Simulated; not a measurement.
# CsHSO3: relaxation and properties

Aim: for CsHSO3, find the equilibrium cell and see how the gap depends on the functional.

Computed with an electronic-structure code (DFT PBE, scalar-relativistic, plane waves, PAW, unless a step's input says otherwise).

### 1 The system as given

Symmetry: R3m, No. 160, trigonal system. Conventional cell: a = 6.502 Å, b = 6.502 Å, c = 8.575 Å, α = 90.00°, β = 90.00°, γ = 120.00°. Cs (site symmetry 3m) has 12 O at 3.28 to 3.69 Å and 1 H at 3.42 Å as nearest neighbours. Around H (site symmetry 3m) lie 1 S at 1.36 Å. S (site symmetry 3m) is surrounded by 1 H at 1.36 Å and 3 O at 1.47 Å. Around O (site symmetry m) lie 1 S at 1.47 Å.

As a file:

```xyz
6
Lattice="3.2512 1.8771 2.8582 -3.2512 1.8771 2.8582 0.0000 -3.7542 2.8582" Properties=species:S:1:pos:R:3 pbc="T T T"
Cs    0.0000    0.0000    8.5376
H     0.0000    0.0000    5.1222
S     0.0000    0.0000    3.7664
O     1.2299   -0.7101    3.3707
O     0.0000    1.4201    3.3707
O    -1.2299   -0.7101    3.3707
```

Source of the structure: the Materials Project (structure only).

### 2 Quick check of gap, pressure and forces

File input.yaml:

```yaml
crystal:
  lattice:
    - [3.2512451267, 1.8771072491, 2.8582066899]
    - [-3.2512451267, 1.8771072491, 2.8582066899]
    - [0.0, -3.7542144982, 2.8582066899]
  atoms:
    - { symbol: Cs, position: [0.995686, 0.995686, 0.995686] }
    - { symbol: H, position: [0.597373, 0.597373, 0.597373] }
    - { symbol: S, position: [0.439247, 0.439247, 0.439247] }
    - { symbol: O, position: [0.51919, 0.140915, 0.51919] }
    - { symbol: O, position: [0.51919, 0.51919, 0.140915] }
    - { symbol: O, position: [0.140915, 0.51919, 0.51919] }
basis:
  ecutwfc: 420
kpoints:
  mp_grid: { grid: [6, 6, 6] }
hamiltonian:
  xc: pbe
scf:
  occupations: { method: gaussian, width: 0.1 }
output:
  forces: true
  stress: true
  eigenvalues: true
```

Run with:

```bash
dft run input.yaml --threads 2 --pin off --max-ram 5120MiB --backend cpu --events-out ev --progress --plain --runs-dir out
```

The program printed (excerpt; [...] marks lines left out):

```text
[...]
SCF converged after 7 iterations
Free energy (F): -8292.015819 eV
[...]
E sigma→0 (E₀):  -8292.015819 eV
Fermi energy:    5.491514 eV
[...]
--- Forces (eV/Å), atoms counted from 1 ---
  atom   1  Cs    -0.00000000     0.00000000    -0.02739516
  atom   2  H      0.00000000    -0.00000000     0.03220867
  atom   3  S      0.00000000    -0.00000000     0.17683015
  atom   4  O      0.16335890    -0.09431530    -0.06055510
  atom   5  O      0.00000000     0.18863061    -0.06055510
  atom   6  O     -0.16335890    -0.09431530    -0.06055510
[...]
--- Stress (GPa, compression-positive) ---
        0.832681      -0.000000       0.000000
       -0.000000       0.832681       0.000000
        0.000000       0.000000       1.412772
  P = ⅓ Tr σ = 1.0260 GPa (10.260 kbar)
--- Band table (eV; the first three rows and the last of 32) ---
  k-point 0: bands = ["-19.3396", "-16.3265", "-15.7402", "-15.7402", "-6.4125", "-4.2971", "-3.2306", "-3.2306", "-2.9111", "-2.5732", "-2.5732", "0.5837", "0.5837", "1.1934", "1.2357", "1.2357", "2.3357", "8.4960", "9.5170", "9.5170", "10.8322", "11.8207"]
[...]
```

Run time: 5.9 s. Hardware: 2 threads of AMD EPYC (Zen 3), shared host; peak memory 0.39 GiB.

From the probe: pressure 1.0 GPa, largest force 0.20 eV/Å, gap on this mesh 5.87 eV.

### 3 Full relaxation

Edit input.yaml of step 2 so:

```diff
@@ -19,3 +19,3 @@
 scf:
-  occupations: { method: gaussian, width: 0.1 }
+  occupations: { method: gaussian, width: 0.02 }
 output:
@@ -24 +24,10 @@
   eigenvalues: true
+  write_density: true
+  write_potential: true
+  elf: true
+  volumetric_format: npy
+relax:
+  adjacent_minimum: "off"
+  f_tol: 0.005
+  max_steps: 80
+  cell: { stress_tol: 0.05 }
```

Run with:

```bash
dft run input.yaml --threads 2 --pin off --max-ram 5120MiB --backend cpu --events-out ev --progress --plain --runs-dir out
```

The program printed:

```text
Warning: RAYON_NUM_THREADS=2 ignored (pool sized by the plan → 2); use --threads N
Engine: dft, x86_64-unknown-linux-gnu
Pseudopotentials: kind: paw
Pseudopotential: Cs, paw, valence charge 9, recommended cutoff 420 eV (normal), Cs.paw
Pseudopotential: H, paw, valence charge 1, recommended cutoff 420 eV (normal), H.paw
Pseudopotential: S, paw, valence charge 6, recommended cutoff 420 eV (normal), S.paw
Pseudopotential: O, paw, valence charge 6, recommended cutoff 420 eV (normal), O.paw
Functional definition: PBE
  parameter kappa = 0.804
  parameter beta = 0.06672455060314922
  exchange = pbe_x(kappa = kappa, mu = beta*pi^2/3)
  correlation = pbe_c(beta = beta)
Crystal: 6 atoms, lattice volume = 104.661 Å³
Basis set: ecut = 420 eV, 2031 PW (Γ), exchange–correlation on 64×64×64 points (8 copies of the dense FFT grid, shifted against one another)
Bands: 23, of which v1, the nominal top of the filled ones, is band 17 counted from 1 (16 counted from 0)
Symmetry: 6 space group operations
Space group: R3m (ITA 160), of the structure as read, at distance tolerance 4.7e-5 Å
k-points: 32 of 216 (time reversal used)
Non-local potential: Cs, projectors of the file, l = 0: 3, l = 1: 2, l = 2: 2, l = 3: 2
Non-local potential: H, projectors of the file, l = 0: 2, l = 1: 1
Non-local potential: S, projectors of the file, l = 0: 2, l = 1: 2, l = 2: 2
Non-local potential: O, projectors of the file, l = 0: 2, l = 1: 2, l = 2: 1
PAW form: soft (Blöchl's): semilocal exchange-correlation on the pseudo side does not see the compensation charge
PAW one-centre angular grid: Cs, 194 points (default); XC on 64 Gauss nodes
PAW one-centre angular grid: H, 110 points (default); XC on 64 Gauss nodes
PAW one-centre angular grid: S, 110 points (default); XC on 64 Gauss nodes
PAW one-centre angular grid: O, 110 points (default); XC on 64 Gauss nodes
Initial density: superposition of atomic densities (neutral atoms: chi_scale 0, normalization atom), corrected by the library's trained network
Initial wavefunctions: pseudopotential atomic-orbital guess
Functional: x = pbe(κ = 0.804, μ = 0.2195149727645171), c = pbe(β = 0.06672455060314922)
SCF iter   1: F=—  HF=-8292.017285 eV  |F-HF|=—  |Δ(HF+E_count)|=         —  Δρ=2.89e-3  dr2=5.49e-3  ethr=1.77e-3  ⟨swp⟩=6.7  Hψ=4262  notcnv=0
preconditioner: auto → Resta (q_TF=auto, 2.262 Å⁻¹)  ε∞=3.0  [insulator: Δε(μ)=5.918 eV  Ē_g=14.581 eV  σ=0.020 eV  W_gap=1.00  n_scr=20 (ndim 8)  ℏωp=20.5 eV  f_vac=0.061  D(μ)=0.00/eV (n_scr^D=0)  ε∞_Penn≈3.0]
SCF iter   2: F=—  HF=-8292.012343 eV  |F-HF|=—  |Δ(HF+E_count)|=   4.94e-3  Δρ=1.58e-3  dr2=1.46e-3  ethr=1.61e-5  ⟨swp⟩=2.0  Hψ=1608  notcnv=0  defer=51
SCF iter   3: F=—  HF=-8292.015310 eV  |F-HF|=—  |Δ(HF+E_count)|=   2.97e-3  Δρ=6.98e-4  dr2=4.31e-4  ethr=4.29e-6  ⟨swp⟩=2.0  Hψ=1354  notcnv=0  defer=51
SCF iter   4: F=—  HF=-8292.015310 eV  |F-HF|=—  |Δ(HF+E_count)|=   1.44e-7  Δρ=1.38e-4  dr2=1.66e-5  ethr=1.27e-6  ⟨swp⟩=2.0  Hψ=1110  notcnv=0  defer=51
SCF iter   5: F=—  HF=-8292.015819 eV  |F-HF|=—  |Δ(HF+E_count)|=   5.09e-4  Δρ=4.93e-5  dr2=2.80e-6  ethr=4.88e-8  ⟨swp⟩=2.1  Hψ=1179  notcnv=0  defer=51
SCF iter   6: F=—  HF=-8292.015819 eV  |F-HF|=—  |Δ(HF+E_count)|=   1.66e-7  Δρ=1.95e-5  dr2=3.30e-7  ethr=8.24e-9  ⟨swp⟩=2.1  Hψ=1068  notcnv=0  defer=51
SCF iter   7: F=-8292.015819 eV  HF=-8292.015819 eV  |F-HF|=9.10e-9  |Δ(HF+E_count)|=   6.81e-8  Δρ=3.24e-6  dr2=1.00e-8  ethr=2.94e-10  ⟨swp⟩=13.8  Hψ=5797  notcnv=0
SCF 1 converged in 7 iterations: F = -8292.015819 eV  dr2 = 1.00e-8
relax step   1: F+E_penalty+E_count = -8292.01581910 eV  Δ(F+E_penalty+E_count) = +0.000e0 eV  max|allowed force component| = 1.886e-1 eV/Å  Δτ_max = 0.0000 Å  P = +1.026 GPa  Ω = 104.661 Å³  (7 SCF iters, dr2 threshold 1.00e-7 eV, accepted)
[... from here on, the SCF cycles and remarks between the steps are left out ...]
relax step   2: F+E_penalty+E_count = -8292.02244262 eV  Δ(F+E_penalty+E_count) = -6.624e-3 eV  max|allowed force component| = 1.345e-1 eV/Å  Δτ_max = 0.0269 Å  P = +0.347 GPa  Ω = 107.704 Å³  energy of the carried Pulay correction = -6.869e-3 eV  (6 SCF iters, dr2 threshold 6.00e-7 eV, accepted)
relax step   3: F+E_penalty+E_count = -8292.02708536 eV  Δ(F+E_penalty+E_count) = -4.643e-3 eV  max|allowed force component| = 5.054e-2 eV/Å  Δτ_max = 0.0289 Å  P = +0.008 GPa  Ω = 108.549 Å³  energy of the carried Pulay correction = -8.740e-3 eV  (6 SCF iters, dr2 threshold 6.00e-7 eV, accepted)
relax step   4: F+E_penalty+E_count = -8292.02838914 eV  Δ(F+E_penalty+E_count) = -1.304e-3 eV  max|allowed force component| = 4.054e-2 eV/Å  Δτ_max = 0.0289 Å  P = -0.004 GPa  Ω = 108.355 Å³  energy of the carried Pulay correction = -8.311e-3 eV  (6 SCF iters, dr2 threshold 1.60e-7 eV, accepted)
relax step   5: F+E_penalty+E_count = -8292.02834085 eV  Δ(F+E_penalty+E_count) = +4.829e-5 eV  max|allowed force component| = 1.162e-2 eV/Å  Δτ_max = 0.0033 Å  P = -0.007 GPa  Ω = 108.387 Å³  energy of the carried Pulay correction = -8.382e-3 eV  (4 SCF iters, dr2 threshold 1.03e-7 eV, accepted)
relax step   6: F+E_penalty+E_count = -8292.02834543 eV  Δ(F+E_penalty+E_count) = -4.586e-6 eV  max|allowed force component| = 2.911e-3 eV/Å  Δτ_max = 0.0014 Å  P = -0.002 GPa  Ω = 108.387 Å³  energy of the carried Pulay correction = -8.381e-3 eV  (5 SCF iters, dr2 threshold 8.43e-9 eV, accepted)
relax step   7: F+E_penalty+E_count = -8292.04531500 eV  Δ(F+E_penalty+E_count) = -1.697e-2 eV  max|allowed force component| = 6.391e-3 eV/Å  Δτ_max = 0.0000 Å  P = +0.238 GPa  Ω = 108.387 Å³  stress off target by 5.73e-1 GPa  SCF on the basis re-selected at this cell (its energy is not comparable with the rows above)  (7 SCF iters)
relax step   8: F+E_penalty+E_count = -8292.04743227 eV  Δ(F+E_penalty+E_count) = -2.117e-3 eV  max|allowed force component| = 1.790e-2 eV/Å  Δτ_max = 0.0280 Å  P = +0.180 GPa  Ω = 109.806 Å³  energy of the carried Pulay correction = -3.767e-3 eV  (6 SCF iters, dr2 threshold 6.00e-7 eV, accepted)
relax step   9: F+E_penalty+E_count = -8292.04448650 eV  Δ(F+E_penalty+E_count) = +2.946e-3 eV  max|allowed force component| = 2.787e-2 eV/Å  Δτ_max = 0.0229 Å  P = +0.039 GPa  Ω = 111.390 Å³  energy of the carried Pulay correction = -8.201e-3 eV  (6 SCF iters, dr2 threshold 2.59e-7 eV, accepted)
relax step  10: F+E_penalty+E_count = -8292.04451159 eV  Δ(F+E_penalty+E_count) = -2.509e-5 eV  max|allowed force component| = 5.035e-3 eV/Å  Δτ_max = 0.0017 Å  P = +0.004 GPa  Ω = 111.393 Å³  energy of the carried Pulay correction = -8.200e-3 eV  (3 SCF iters, dr2 threshold 4.85e-8 eV, accepted)
relax step  11: F+E_penalty+E_count = -8292.04452534 eV  Δ(F+E_penalty+E_count) = -1.375e-5 eV  max|allowed force component| = 1.317e-3 eV/Å  Δτ_max = 0.0002 Å  P = -0.001 GPa  Ω = 111.387 Å³  energy of the carried Pulay correction = -8.187e-3 eV  (5 SCF iters, dr2 threshold 1.58e-9 eV, accepted)
relax step  12: F+E_penalty+E_count = -8292.05622098 eV  Δ(F+E_penalty+E_count) = -1.170e-2 eV  max|allowed force component| = 1.467e-3 eV/Å  Δτ_max = 0.0000 Å  P = +0.069 GPa  Ω = 111.387 Å³  stress off target by 2.75e-1 GPa  SCF on the basis re-selected at this cell (its energy is not comparable with the rows above)  (6 SCF iters)
relax step  13: F+E_penalty+E_count = -8292.05582287 eV  Δ(F+E_penalty+E_count) = +3.981e-4 eV  max|allowed force component| = 1.582e-2 eV/Å  Δτ_max = 0.0200 Å  P = +0.050 GPa  Ω = 112.464 Å³  energy of the carried Pulay correction = -2.753e-3 eV  (6 SCF iters, dr2 threshold 1.89e-7 eV, accepted)
relax step  14: F+E_penalty+E_count = -8292.05452830 eV  Δ(F+E_penalty+E_count) = +1.295e-3 eV  max|allowed force component| = 1.103e-2 eV/Å  Δτ_max = 0.0189 Å  P = +0.011 GPa  Ω = 113.051 Å³  energy of the carried Pulay correction = -4.311e-3 eV  (6 SCF iters, dr2 threshold 2.43e-8 eV, accepted)
relax step  15: F+E_penalty+E_count = -8292.05461549 eV  Δ(F+E_penalty+E_count) = -8.720e-5 eV  max|allowed force component| = 2.115e-3 eV/Å  Δτ_max = 0.0065 Å  P = -0.007 GPa  Ω = 113.024 Å³  energy of the carried Pulay correction = -4.236e-3 eV  (6 SCF iters, dr2 threshold 7.60e-9 eV, accepted)
relax step  16: F+E_penalty+E_count = -8292.06002298 eV  Δ(F+E_penalty+E_count) = -5.407e-3 eV  max|allowed force component| = 1.815e-3 eV/Å  Δτ_max = 0.0000 Å  P = +0.026 GPa  Ω = 113.024 Å³  stress off target by 1.42e-1 GPa  SCF on the basis re-selected at this cell (its energy is not comparable with the rows above)  (6 SCF iters)
relax step  17: F+E_penalty+E_count = -8292.05967129 eV  Δ(F+E_penalty+E_count) = +3.517e-4 eV  max|allowed force component| = 4.835e-2 eV/Å  Δτ_max = 0.0146 Å  P = +0.028 GPa  Ω = 113.459 Å³  energy of the carried Pulay correction = -1.136e-3 eV  (6 SCF iters, dr2 threshold 5.07e-8 eV, accepted)
relax step  18: F+E_penalty+E_count = -8292.05828854 eV  Δ(F+E_penalty+E_count) = +1.383e-3 eV  max|allowed force component| = 6.349e-3 eV/Å  Δτ_max = 0.0084 Å  P = -0.003 GPa  Ω = 114.099 Å³  energy of the carried Pulay correction = -2.695e-3 eV  (5 SCF iters, dr2 threshold 1.46e-7 eV, accepted)
relax step  19: F+E_penalty+E_count = -8292.05847123 eV  Δ(F+E_penalty+E_count) = -1.827e-4 eV  max|allowed force component| = 1.598e-3 eV/Å  Δτ_max = 0.0009 Å  P = -0.001 GPa  Ω = 114.025 Å³  energy of the carried Pulay correction = -2.515e-3 eV  (5 SCF iters, dr2 threshold 2.52e-9 eV, accepted)
relax step  20: F+E_penalty+E_count = -8292.06159420 eV  Δ(F+E_penalty+E_count) = -3.123e-3 eV  max|allowed force component| = 9.533e-4 eV/Å  Δτ_max = 0.0000 Å  P = +0.016 GPa  Ω = 114.025 Å³  stress off target by 8.73e-2 GPa  SCF on the basis re-selected at this cell (its energy is not comparable with the rows above)  (6 SCF iters)
relax step  21: F+E_penalty+E_count = -8292.06074826 eV  Δ(F+E_penalty+E_count) = +8.459e-4 eV  max|allowed force component| = 4.016e-3 eV/Å  Δτ_max = 0.0100 Å  P = +0.006 GPa  Ω = 114.493 Å³  energy of the carried Pulay correction = -1.157e-3 eV  (6 SCF iters, dr2 threshold 1.91e-8 eV, accepted)
relax step  22: F+E_penalty+E_count = -8292.06046574 eV  Δ(F+E_penalty+E_count) = +2.825e-4 eV  max|allowed force component| = 7.440e-4 eV/Å  Δτ_max = 0.0014 Å  P = -0.000 GPa  Ω = 114.613 Å³  energy of the carried Pulay correction = -1.449e-3 eV  (7 SCF iters, accepted)
relax step  23: F+E_penalty+E_count = -8292.06226561 eV  Δ(F+E_penalty+E_count) = -1.800e-3 eV  max|allowed force component| = 6.351e-4 eV/Å  Δτ_max = 0.0000 Å  P = +0.008 GPa  Ω = 114.613 Å³  stress off target by 4.89e-2 GPa  SCF on the basis re-selected at this cell (its energy is not comparable with the rows above)  (6 SCF iters)
basis re-selected at this cell: Δ(F+E_penalty+E_count) = -1.800e-3 eV, ΔP = +0.009 GPa vs the last step (what re-selecting the basis moved, of the pressure what is left beyond the Pulay correction that the steps carried, after the strain that the cell walked since its last selection, with what the two solves' SCF thresholds leave and, on support functions, any second-order correction that the steps lacked; it is no measure of the basis error at this ecutwfc). This SCF's stress stands 4.89e-2 GPa from its target on what of the cell is left free (relax.cell.stress_tol is 5.00e-2 GPa) and its largest allowed force component is 6.35e-4 eV/Å (relax.f_tol is 5.00e-3 eV/Å): within both
SCF converged after 6 iterations
Free energy (F): -8292.062266 eV
Harris-Foulkes:  -8292.062266 eV  (|F-HF|=3.64e-12)
Internal energy: -8292.062266 eV  (E = F + TS)
E sigma→0 (E₀):  -8292.062266 eV
Fermi energy:    4.602553 eV
--- Per-component energies (eV) ---
  E_band       = -195.364221
  E_kinetic    = 801.662984
  E_local      = -2138.644028  (includes V_loc(G=0)·N_el)
  E_nonlocal   = 201.839090
  E_hartree    = 792.741683
  E_xc         = -503.769300
  E_vxc        = -510.663358  (∫ρ·V_xc dr)
  E_paw        = -6142.802558  (= ΣΔE_a)
  E_vpaw       = -135.048321  (= ΣTr[D̂ρ^β])
  E_aug_tail   = 0.006020  (compensation charges beyond the density's cutoff)
  E_ewald      = -1303.096158
  E_smearing   = -0.000000  (= −TS)
  E_closure    = 0.000000  (closes the sum)
  Σ components = -8292.062266   (vs F -8292.062266, Δ=0.00e0)
--- Forces (eV/Å), atoms counted from 1 ---
  atom   1  Cs     0.00000000    -0.00000000     0.00000611
  atom   2  H     -0.00000000    -0.00000000     0.00063525
  atom   3  S      0.00000000     0.00000000     0.00040358
  atom   4  O     -0.00025524     0.00014736    -0.00034808
  atom   5  O      0.00000000    -0.00029473    -0.00034808
  atom   6  O      0.00025524     0.00014736    -0.00034808
  max |Σ_I F_I| component: 6.89e-7 eV/Å
--- Stress (GPa, compression-positive) ---
       -0.012341      -0.000000       0.000000
       -0.000000      -0.012341       0.000000
       -0.000000       0.000000       0.048905
  P = ⅓ Tr σ = 0.0081 GPa (0.081 kbar)
--- Band table (eV; the first three rows and the last of 32) ---
  k-point 0: bands = ["-20.0110", "-17.0891", "-16.4787", "-16.4787", "-7.2888", "-4.8440", "-3.9753", "-3.9753", "-3.7377", "-3.2765", "-3.2765", "-0.2476", "-0.2476", "0.3757", "0.4972", "0.4972", "1.6600", "7.4462", "8.9816", "8.9816", "10.2814", "10.8280", "10.8280"]
  k-point 1: bands = ["-20.0055", "-17.1016", "-16.4783", "-16.4723", "-7.3330", "-4.8514", "-3.9730", "-3.9190", "-3.7976", "-3.2713", "-3.2033", "-0.2840", "-0.2420", "0.3427", "0.4718", "0.5733", "1.6366", "7.6655", "9.0863", "9.0917", "10.1098", "10.7071", "10.7242"]
  k-point 2: bands = ["-19.9943", "-17.1262", "-16.4774", "-16.4601", "-7.4166", "-4.8681", "-3.9690", "-3.9623", "-3.7256", "-3.2601", "-3.0935", "-0.3870", "-0.2279", "0.3953", "0.4171", "0.6433", "1.5898", "8.0497", "9.1587", "9.3221", "10.1092", "10.5689", "10.5988"]
  k-point 31: bands = ["-19.9664", "-17.0770", "-16.5022", "-16.5022", "-7.8097", "-4.7937", "-4.2772", "-4.2772", "-3.5236", "-2.9010", "-2.9010", "-0.2971", "-0.2971", "0.6526", "0.6526", "1.0053", "1.7589", "7.5538", "8.6444", "8.6444", "9.7107", "10.3985", "11.4697"]
--- Relaxed structure (18 steps of the walk, 18 accepted, 5 SCFs on fresh bases) ---
  F+E_penalty+E_count = -8292.06226561 eV   max|allowed force component| = 6.351e-4 eV/Å   (the final SCF, on the basis selected at the relaxed cell)
  cell:  # Å, volume = 114.6132 Å³
    - [3.1734652467663516, 1.8322010144844751, 3.285312360482015]
    - [-3.1734652467663516, 1.8322010144844751, 3.285312360482015]
    - [1.6599350036825754e-17, -3.6644020289689503, 3.285312360482015]
  atoms:
    - { symbol: Cs, position: [0.9746979536930944, 0.9746979536930944, 0.9746979536930944] }
    - { symbol: H, position: [0.581707363639044, 0.581707363639044, 0.581707363639044] }
    - { symbol: S, position: [0.4434572039411631, 0.4434572039411631, 0.4434572039411631] }
    - { symbol: O, position: [0.5335978220599147, 0.14454283460686862, 0.5335978220599147] }
    - { symbol: O, position: [0.5335978220599146, 0.5335978220599146, 0.14454283460686868] }
    - { symbol: O, position: [0.14454283460686862, 0.5335978220599147, 0.5335978220599146] }
```

Run time: 3 min. Hardware: 2 threads of AMD EPYC (Zen 3), shared host; peak memory 0.44 GiB.

Relaxation path:

| step | E - E(step 1) (eV/cell) | largest force component (eV/Å) | pressure (GPa) | volume (Å³) |
| --- | --- | --- | --- | --- |
| 1 | 0.0000 | 0.1886 | 1.03 | 104.66 |
| 2 | -0.0066 | 0.1345 | 0.35 | 107.70 |
| 3 | -0.0113 | 0.0505 | 0.01 | 108.55 |
| 4 | -0.0126 | 0.0405 | 0.00 | 108.35 |
| 5 | -0.0125 | 0.0116 | -0.01 | 108.39 |
| 6 | -0.0125 | 0.0029 | 0.00 | 108.39 |
| 7 | -0.0295 | 0.0064 | 0.24 | 108.39 |
| 8 | -0.0316 | 0.0179 | 0.18 | 109.81 |
| 9 | -0.0287 | 0.0279 | 0.04 | 111.39 |
| 10 | -0.0287 | 0.0050 | 0.00 | 111.39 |
| 11 | -0.0287 | 0.0013 | 0.00 | 111.39 |
| 12 | -0.0404 | 0.0015 | 0.07 | 111.39 |
| 13 | -0.0400 | 0.0158 | 0.05 | 112.46 |
| 14 | -0.0387 | 0.0110 | 0.01 | 113.05 |
| 15 | -0.0388 | 0.0021 | -0.01 | 113.02 |
| 16 | -0.0442 | 0.0018 | 0.03 | 113.02 |
| 17 | -0.0439 | 0.0484 | 0.03 | 113.46 |
| 18 | -0.0425 | 0.0063 | 0.00 | 114.10 |
| 19 | -0.0427 | 0.0016 | 0.00 | 114.02 |
| 20 | -0.0458 | 0.0010 | 0.02 | 114.02 |
| 21 | -0.0449 | 0.0040 | 0.01 | 114.49 |
| 22 | -0.0446 | 0.0007 | 0.00 | 114.61 |
| 23 | -0.0464 | 0.0006 | 0.01 | 114.61 |

Step 1 is the start. Steps 7, 12, 16, 20, 23 each repeat the geometry before them on a plane-wave basis chosen anew, so the energy can jump there without any move. The walk judges its steps with a correction for the finite basis (Pulay term) that this column leaves out, so accepted steps can climb here and lower ones be refused.

Lengths and angles in the start's conventional setting:

|  | before | after | change |
| --- | --- | --- | --- |
| a (Å) | 6.502 | 6.347 | -2.4 % |
| b (Å) | 6.502 | 6.347 | -2.4 % |
| c (Å) | 8.575 | 9.856 | +14.9 % |
| volume (Å³/atom) | 17.44 | 19.10 | +9.5 % |
| shortest distance (Å) | 1.356 | 1.363 | +0.5 % |
| space group (0.01 Å) | R3m | R3m | same |

The run keeps the 6 symmetry operations of the start, so it could not have lowered the symmetry.

Axes a, b and c in the maps are those of this run's conventional cell (a, b, c = 6.347, 6.347, 9.856 Å).

Density in a lattice plane of the grid's cell (edges 6.35 and 9.86 Å, at 0.000 of the third edge), which holds Cs and H and S.

Ten even steps from '0' (0.01 e/Å³) to '9' (3.39 e/Å³):
```
0231000000000132
3310000000000013
1000000000000000
0000000000000000
0000000000000000
0000000000000000
0000000000000000
3100000000000001
5200000000000002
4310000000000013
0232100000001232
2333200000002333
1111000000000111
0000000000000000
0000000000000000
0000000000000000
0000000010000000
0000001484100000
3210001595100012
0231000111000132
```
Columns run along the first of these edges and rows up along the second, over one cell in 16 and 20 even steps from the bottom left corner. Atoms in the plane (fractional): Cs at (0.00, 0.97), H at (1.00, 0.58), S at (0.00, 0.44).

ELF in the same plane.

Ten even steps from '0' (0.00) to '9' (1.00):
```
0488200333002884
8886000000000688
8740000000000047
1000243000342000
0001553000355100
0001341000143100
9600000000000006
9960000000000069
9950000000000059
9742320000023247
0266761000167662
2567861000168765
4446740000047644
1123300000003321
0000000000000000
0000000010000000
3310015777510013
8861037888730168
8886017888710688
0388105787501883
```
Columns run along the first of these edges and rows up along the second, over one cell in 16 and 20 even steps from the bottom left corner. Atoms in the plane (fractional): Cs at (0.00, 0.97), H at (1.00, 0.58), S at (0.00, 0.44).

Both are smooth fields of the valence electrons: close to the nuclei they are not physical.

Outside the cores ELF peaks at 1.00 at H; 0.87 beside O, off the lines to its neighbours, 0.6 Å from O; 0.82 on the S–O line, 0.7 Å from S.

[end of part 1 of 3]
